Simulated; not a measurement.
# HfO2: biaxial against axial strain, part 3 of 3

This session takes HfO2 and sets out to strain the cell in the xy plane and along z independently.

DFT PBE, scalar-relativistic, plane waves, PAW. Earlier steps stand in the parts before.

**24. Point p = -0.025, q = -0.025**

File input.yaml:

```yaml
crystal:
  lattice:
    - [0.0, 2.4935625, 2.4935625]
    - [2.4935625, 0.0, 2.4935625]
    - [2.4935625, 2.4935625, 0.0]
  atoms:
    - { symbol: Hf, position: [0.0, 0.0, 0.0] }
    - { symbol: O, position: [0.25, 0.25, 0.25] }
    - { symbol: O, position: [0.75, 0.75, 0.75] }
basis:
  ecutwfc: 420
kpoints:
  mp_grid: { grid: [8, 8, 8] }
hamiltonian:
  xc: pbe
scf:
  occupations: { method: gaussian, width: 0.05 }
output:
  forces: true
  stress: true
  eigenvalues: true
  write_density: true
  write_potential: true
  elf: true
  volumetric_format: npy
```

On the command line:

```sh
$ dft run input.yaml --threads 1 --pin off --max-ram 2560MiB --backend cpu --events-out ev --progress --plain --runs-dir out
```

What it wrote (excerpt; [...] marks lines left out):

```text
Warning: RAYON_NUM_THREADS=1 ignored (pool sized by the plan → 1); use --threads N
[...]
Pseudopotentials: kind: paw
Pseudopotential: Hf, paw, valence charge 26, recommended cutoff 420 eV (normal), Hf.paw
Pseudopotential: O, paw, valence charge 6, recommended cutoff 420 eV (normal), O.paw
Functional definition: PBE
[...]
Crystal: 3 atoms, lattice volume = 31.009 Å³
[...]
Fermi energy:    19.046341 eV
[...]
--- Forces (eV/Å), atoms counted from 1 ---
  atom   1  Hf    -0.00000000     0.00000000     0.00000000
  atom   2  O     -0.00000000    -0.00000000     0.00000000
  atom   3  O      0.00000000     0.00000000     0.00000000
[...]
--- Stress (GPa, compression-positive) ---
       18.548831       0.000000       0.000000
       -0.000000      18.548831       0.000000
        0.000000      -0.000000      18.548831
  P = ⅓ Tr σ = 18.5488 GPa (185.488 kbar)
--- Band table (eV; the first three rows and the last of 29) ---
[... band rows left out ...]
[...]
```

Run time: 1.8 s. Hardware: 1 thread of Intel Xeon Platinum 8259CL at 2.50GHz (Skylake/Cascade Lake), shared host; peak memory 0.36 GiB.

The maps below are laid out on this run's own conventional cell (a, b, c = 4.987, 4.987, 4.987 Å).

Density in a lattice plane of the grid's cell (edges 4.99 and 4.99 Å, at 0.250 of the third edge), which holds O.

Values in e/Å³, 12 rows by 12 columns:
```
0.16 0.24 0.49 0.71 0.49 0.24 0.16 0.24 0.49 0.71 0.49 0.24
0.20 0.49 2.10 3.96 2.11 0.49 0.20 0.49 2.10 3.96 2.11 0.49
0.23 0.71 3.96 7.18 3.96 0.71 0.23 0.71 3.96 7.18 3.96 0.71
0.20 0.49 2.11 3.96 2.10 0.49 0.20 0.49 2.11 3.96 2.10 0.49
0.16 0.24 0.49 0.71 0.49 0.24 0.16 0.24 0.49 0.71 0.49 0.24
0.16 0.16 0.20 0.23 0.20 0.16 0.16 0.16 0.20 0.23 0.20 0.16
0.16 0.24 0.49 0.71 0.49 0.24 0.16 0.24 0.49 0.71 0.49 0.24
0.20 0.49 2.10 3.96 2.11 0.49 0.20 0.49 2.10 3.96 2.11 0.49
0.23 0.71 3.96 7.18 3.96 0.71 0.23 0.71 3.96 7.18 3.96 0.71
0.20 0.49 2.11 3.96 2.10 0.49 0.20 0.49 2.11 3.96 2.10 0.49
0.16 0.24 0.49 0.71 0.49 0.24 0.16 0.24 0.49 0.71 0.49 0.24
0.16 0.16 0.20 0.23 0.20 0.16 0.16 0.16 0.20 0.23 0.20 0.16
```
Columns run along the first of these edges and rows up along the second, over one cell in 12 and 12 even steps from the bottom left corner. Atoms in the plane (fractional): O at (0.25, 0.25), O at (0.75, 0.75), O at (0.25, 0.75), O at (0.75, 0.25).

ELF in the same plane.

Ten even steps from ' ' (0.04) to '@' (0.81):
```
      ..::------::..          ..::------::..    
    ::++##%%%%%%##++::      ::++##%%%%%%##++::  
  ..++%%@@@@@@@@@@%%++..  ..++%%@@@@@@@@@@%%++..
  ::##@@@@%%**%%@@@@##::  ::##@@@@%%**%%@@@@##::
  ::##@@@@**==**@@@@##::  ::##@@@@**==**@@@@##::
  ::##@@@@%%**%%@@@@##::  ::##@@@@%%**%%@@@@##::
  ..++%%@@@@@@@@@@%%++..  ..++%%@@@@@@@@@@%%++..
    ::++##%%%%%%##++::      ::++##%%%%%%##++::  
      ..::------::..          ..::------::..    
                                                
      ..::------::..          ..::------::..    
    ::++##%%%%%%##++::      ::++##%%%%%%##++::  
  ..++%%@@@@@@@@@@%%++..  ..++%%@@@@@@@@@@%%++..
  ::##@@@@%%**%%@@@@##::  ::##@@@@%%**%%@@@@##::
  ::##@@@@**==**@@@@##::  ::##@@@@**==**@@@@##::
  ::##@@@@%%**%%@@@@##::  ::##@@@@%%**%%@@@@##::
  ..++%%@@@@@@@@@@%%++..  ..++%%@@@@@@@@@@%%++..
    ::++##%%%%%%##++::      ::++##%%%%%%##++::  
      ..::------::..          ..::------::..    
                                                
```
Columns run along the first of these edges and rows up along the second, over one cell in 24 and 20 even steps from the bottom left corner. Atoms in the plane (fractional): O at (0.25, 0.25), O at (0.75, 0.75), O at (0.25, 0.75), O at (0.75, 0.25).

Both are smooth fields of the valence electrons: close to the nuclei they are not physical.

The highest ELF values outside the cores: 0.84 in the shell around O, 0.6 Å from O.

**25. p = -0.025, q = 0.025**

input.yaml, as its differences from that of step 24:

```diff
@@ -2,4 +2,4 @@
   lattice:
-    - [0.0, 2.4935625, 2.4935625]
-    - [2.4935625, 0.0, 2.4935625]
+    - [0.0, 2.4935625, 2.6214375]
+    - [2.4935625, 0.0, 2.6214375]
     - [2.4935625, 2.4935625, 0.0]
```

On the command line:

```sh
$ dft run input.yaml --threads 1 --pin off --max-ram 2560MiB --backend cpu --events-out ev --progress --plain --runs-dir out
```

What it wrote (excerpt; [...] marks lines left out):

```text
[...]
SCF converged after 6 iterations
Free energy (F): -16861.325525 eV
[...]
E sigma→0 (E₀):  -16861.325525 eV
Fermi energy:    17.894028 eV
[...]
--- Forces (eV/Å), atoms counted from 1 ---
  atom   1  Hf    -0.00000000     0.00000000    -0.00000000
  atom   2  O     -0.00000000    -0.00000000     0.00000000
  atom   3  O      0.00000000    -0.00000000     0.00000000
[...]
--- Stress (GPa, compression-positive) ---
       11.799164       0.000000       0.000000
        0.000000      11.799164       0.000000
        0.000000       0.000000     -11.375001
  P = ⅓ Tr σ = 4.0744 GPa (40.744 kbar)
--- Band table (eV; the first three rows and the last of 59) ---
  k-point 0: bands = ["-44.9933", "-13.5423", "-13.5423", "-13.5062", "-2.7185", "0.1582", "5.1133", "5.1133", "5.1204", "5.1818", "5.1836", "5.1836", "5.3894", "10.6667", "10.6667", "10.7096", "15.0217", "15.6674", "15.6674", "19.5364", "20.1888", "21.9540", "26.3555"]
[...]
```

It took 3.8 s on 1 thread of Intel Xeon Platinum 8259CL at 2.50GHz (Skylake/Cascade Lake), shared host; peak memory 0.4 GiB.

The maps below are laid out on this run's own conventional cell (a, b, c = 3.526, 3.526, 5.243 Å).

Density in a lattice plane of the grid's cell (edges 3.53 and 5.24 Å, at 0.000 of the third edge), which holds Hf and O.

Values in e/Å³, 12 rows by 8 columns:
```
15.94  7.13  0.95  0.48  0.63  0.48  0.95  7.13
 1.65  0.87  0.58  1.98  3.97  1.98  0.58  0.87
 0.11  0.16  0.63  3.99  7.73  3.99  0.63  0.16
 0.05  0.09  0.36  1.84  3.96  1.84  0.36  0.09
 0.03  0.05  0.14  0.39  0.63  0.39  0.14  0.05
 0.02  0.03  0.07  0.14  0.19  0.14  0.07  0.03
 0.03  0.05  0.14  0.39  0.63  0.39  0.14  0.05
 0.05  0.09  0.36  1.84  3.96  1.84  0.36  0.09
 0.11  0.16  0.63  3.99  7.73  3.99  0.63  0.16
 1.65  0.87  0.58  1.98  3.97  1.98  0.58  0.87
15.94  7.13  0.95  0.48  0.63  0.48  0.95  7.13
35.47 15.75  1.67  0.22  0.19  0.22  1.67 15.75
```
Columns run along the first of these edges and rows up along the second, over one cell in 8 and 12 even steps from the bottom left corner. Atoms in the plane (fractional): Hf at (0.00, 0.00), O at (0.50, 0.75), O at (0.50, 0.25).

ELF in the same plane.

Values, 12 rows by 8 columns:
```
0.84 0.78 0.26 0.42 0.62 0.42 0.26 0.78
0.42 0.25 0.36 0.82 0.73 0.82 0.36 0.25
0.03 0.09 0.65 0.75 0.22 0.75 0.65 0.09
0.02 0.10 0.57 0.80 0.73 0.80 0.57 0.10
0.02 0.05 0.26 0.52 0.61 0.52 0.26 0.05
0.01 0.02 0.06 0.08 0.09 0.08 0.06 0.02
0.02 0.05 0.26 0.52 0.61 0.52 0.26 0.05
0.02 0.10 0.57 0.80 0.73 0.80 0.57 0.10
0.03 0.09 0.65 0.75 0.22 0.75 0.65 0.09
0.42 0.25 0.36 0.82 0.73 0.82 0.36 0.25
0.84 0.78 0.26 0.42 0.62 0.42 0.26 0.78
0.74 0.85 0.43 0.07 0.09 0.07 0.43 0.85
```
Columns run along the first of these edges and rows up along the second, over one cell in 8 and 12 even steps from the bottom left corner. Atoms in the plane (fractional): Hf at (0.00, 0.00), O at (0.50, 0.75), O at (0.50, 0.25).

Both are smooth fields of the valence electrons: close to the nuclei they are not physical.

Outside the cores ELF peaks at 0.84 in the shell around O, 0.6 Å from O.

**26. Point p = 0.025, q = -0.025**

input.yaml, as its differences from that of step 25:

```diff
@@ -2,5 +2,5 @@
   lattice:
-    - [0.0, 2.4935625, 2.6214375]
-    - [2.4935625, 0.0, 2.6214375]
-    - [2.4935625, 2.4935625, 0.0]
+    - [0.0, 2.6214375, 2.4935625]
+    - [2.6214375, 0.0, 2.4935625]
+    - [2.6214375, 2.6214375, 0.0]
   atoms:
@@ -21,5 +21 @@
   eigenvalues: true
-  write_density: true
-  write_potential: true
-  elf: true
-  volumetric_format: npy
```

On the command line:

```sh
$ dft run input.yaml --threads 1 --pin off --max-ram 2560MiB --backend cpu --events-out ev --progress --plain --runs-dir out
```

What it wrote (excerpt; [...] marks lines left out):

```text
[...]
SCF converged after 6 iterations
Free energy (F): -16861.304409 eV
[...]
E sigma→0 (E₀):  -16861.304409 eV
Fermi energy:    16.996719 eV
[...]
--- Forces (eV/Å), atoms counted from 1 ---
  atom   1  Hf     0.00000000     0.00000000     0.00000000
  atom   2  O     -0.00000000     0.00000000     0.00000000
  atom   3  O      0.00000000     0.00000000     0.00000000
[...]
--- Stress (GPa, compression-positive) ---
      -14.899980       0.000000       0.000000
        0.000000     -14.899980       0.000000
        0.000000       0.000000       6.568569
  P = ⅓ Tr σ = -7.7438 GPa (-77.438 kbar)
--- Band table (eV; the first three rows and the last of 59) ---
  k-point 0: bands = ["-46.2254", "-14.7633", "-14.7241", "-14.7241", "-3.4027", "-0.7483", "3.8592", "3.8643", "3.8643", "3.9201", "3.9201", "3.9203", "4.1036", "9.9485", "10.0136", "10.0136", "14.2614", "14.2614", "14.9132", "18.5733", "18.8978", "20.5945", "24.8200"]
[...]
```

Run time: 2.7 s. Hardware: 1 thread of Intel Xeon Platinum 8259CL at 2.50GHz (Skylake/Cascade Lake), shared host; peak memory 0.4 GiB.

**27. At p = 0.025, q = 0.025**

input.yaml, as its differences from that of step 26:

```diff
@@ -2,4 +2,4 @@
   lattice:
-    - [0.0, 2.6214375, 2.4935625]
-    - [2.6214375, 0.0, 2.4935625]
+    - [0.0, 2.6214375, 2.6214375]
+    - [2.6214375, 0.0, 2.6214375]
     - [2.6214375, 2.6214375, 0.0]
@@ -21 +21,5 @@
   eigenvalues: true
+  write_density: true
+  write_potential: true
+  elf: true
+  volumetric_format: npy
```

On the command line:

```sh
$ dft run input.yaml --threads 1 --pin off --max-ram 2560MiB --backend cpu --events-out ev --progress --plain --runs-dir out
```

What it wrote (excerpt; [...] marks lines left out):

```text
[...]
SCF converged after 7 iterations
Free energy (F): -16861.240442 eV
[...]
E sigma→0 (E₀):  -16861.240442 eV
Fermi energy:    15.864928 eV
[...]
--- Forces (eV/Å), atoms counted from 1 ---
  atom   1  Hf    -0.00000000     0.00000000    -0.00000000
  atom   2  O      0.00000000     0.00000000     0.00000000
  atom   3  O     -0.00000000     0.00000000    -0.00000000
[...]
--- Stress (GPa, compression-positive) ---
      -17.360521       0.000000      -0.000000
        0.000000     -17.360521       0.000000
        0.000000       0.000000     -17.360521
  P = ⅓ Tr σ = -17.3605 GPa (-173.605 kbar)
--- Band table (eV; the first three rows and the last of 29) ---
  k-point 0: bands = ["-47.4146", "-15.9029", "-15.9029", "-15.9029", "-4.0619", "-1.6444", "2.6555", "2.6555", "2.6555", "2.7042", "2.7042", "2.7042", "2.8684", "9.3079", "9.3079", "9.3079", "13.5301", "13.5301", "13.5301", "17.7437", "17.7437", "19.1085", "23.3393"]
[...]
```

Run time: 3.5 s. Hardware: 1 thread of Intel Xeon Platinum 8259CL at 2.50GHz (Skylake/Cascade Lake), shared host; peak memory 0.37 GiB.

Axes a, b and c in the maps are those of this run's conventional cell (a, b, c = 5.243, 5.243, 5.243 Å).

Density in a lattice plane of the grid's cell (edges 5.24 and 5.24 Å, at 0.250 of the third edge), which holds O.

Ten even steps from ' ' (0.11 e/Å³) to '@' (7.05 e/Å³):
```
                                                
            ..                      ..          
        ..::--::..              ..::--::..      
      ..--**%%**--..          ..--**%%**--..    
      ::++%%@@%%++::          ::++%%@@%%++::    
      ..--**%%**--..          ..--**%%**--..    
        ..::--::..              ..::--::..      
            ..                      ..          
                                                
                                                
                                                
            ..                      ..          
        ..::--::..              ..::--::..      
      ..--**%%**--..          ..--**%%**--..    
      ::++%%@@%%++::          ::++%%@@%%++::    
      ..--**%%**--..          ..--**%%**--..    
        ..::--::..              ..::--::..      
            ..                      ..          
                                                
                                                
```
Columns run along the first of these edges and rows up along the second, over one cell in 24 and 20 even steps from the bottom left corner. Atoms in the plane (fractional): O at (0.25, 0.25), O at (0.75, 0.75), O at (0.25, 0.75), O at (0.75, 0.25).

ELF in the same plane.

Ten even steps from '0' (0.03) to '9' (0.81):
```
000123332100000123332100
002578887520002578887520
015899999851015899999851
027998789972027998789972
027996469972027996469972
027998789972027998789972
015899999851015899999851
002578887520002578887520
000123332100000123332100
000000000000000000000000
000123332100000123332100
002578887520002578887520
015899999851015899999851
027998789972027998789972
027996469972027996469972
027998789972027998789972
015899999851015899999851
002578887520002578887520
000123332100000123332100
000000000000000000000000
```
Columns run along the first of these edges and rows up along the second, over one cell in 24 and 20 even steps from the bottom left corner. Atoms in the plane (fractional): O at (0.25, 0.25), O at (0.75, 0.75), O at (0.25, 0.75), O at (0.75, 0.25).

Both are smooth fields of the valence electrons: close to the nuclei they are not physical.

The highest ELF values outside the cores: 0.84 in the shell around O, 0.7 Å from O.

**28. Results of the scan**

Energy above the undisturbed cell in meV/atom; points alike by symmetry are filled in, and a dash was not computed:

| p \ q | -0.050 | -0.025 | 0.000 | 0.025 | 0.050 |
| --- | --- | --- | --- | --- | --- |
| -0.050 | 193.4 | 134.2 | 104.4 | 101.0 | 121.8 |
| -0.025 | 82.4 | 37.5 | 20.1 | 27.3 | 56.9 |
| 0.000 | 41.3 | 7.7 | 0.0 | 15.4 | 51.7 |
| 0.025 | 59.1 | 34.3 | 34.1 | 55.7 | 96.9 |
| 0.050 | 126.5 | 108.5 | 113.8 | 139.8 | 184.3 |

Pressure in GPa:

| p \ q | -0.050 | -0.025 | 0.000 | 0.025 | 0.050 |
| --- | --- | --- | --- | --- | --- |
| -0.050 | 47.8 | 37.1 | 27.7 | 19.4 | 12.0 |
| -0.025 | 27.4 | 18.5 | 10.8 | 4.1 | -1.8 |
| 0.000 | 11.1 | 3.9 | -2.5 | -8.0 | -12.7 |
| 0.025 | -1.7 | -7.7 | -12.9 | -17.4 | -21.2 |
| 0.050 | -11.9 | -16.8 | -21.0 | -24.6 | -27.7 |

Gap on the mesh in eV:

```csv
p \ q,-0.050,-0.025,0.000,0.025,0.050
-0.050,4.08,3.77,3.37,2.94,2.49
-0.025,3.67,3.90,3.66,3.29,2.88
0.000,3.24,3.56,3.72,3.52,3.17
0.025,2.83,3.15,3.41,3.53,3.37
0.050,2.44,2.77,3.04,3.24,3.34
```

**29. What came out**

This closing draws on all 3 parts.

| quantity | value |
| --- | --- |
| highest point | 193.4 meV/atom at (p, q) = (-0.050, -0.050) |
| lowest point away from the origin | 7.7 meV/atom at (0.000, -0.025) |

What this shows: The undisturbed cell is the lowest computed point. At |p| = |q| = 0.050, points where p and q have the same sign cost 188.8 meV/atom on average, those of opposite sign 124.1: stretching in the plane is cheaper with a contraction along z. The gap on the mesh runs from 2.44 to 4.08 eV over the map. Spin-orbit coupling is left out, which matters for the bands of Hf.
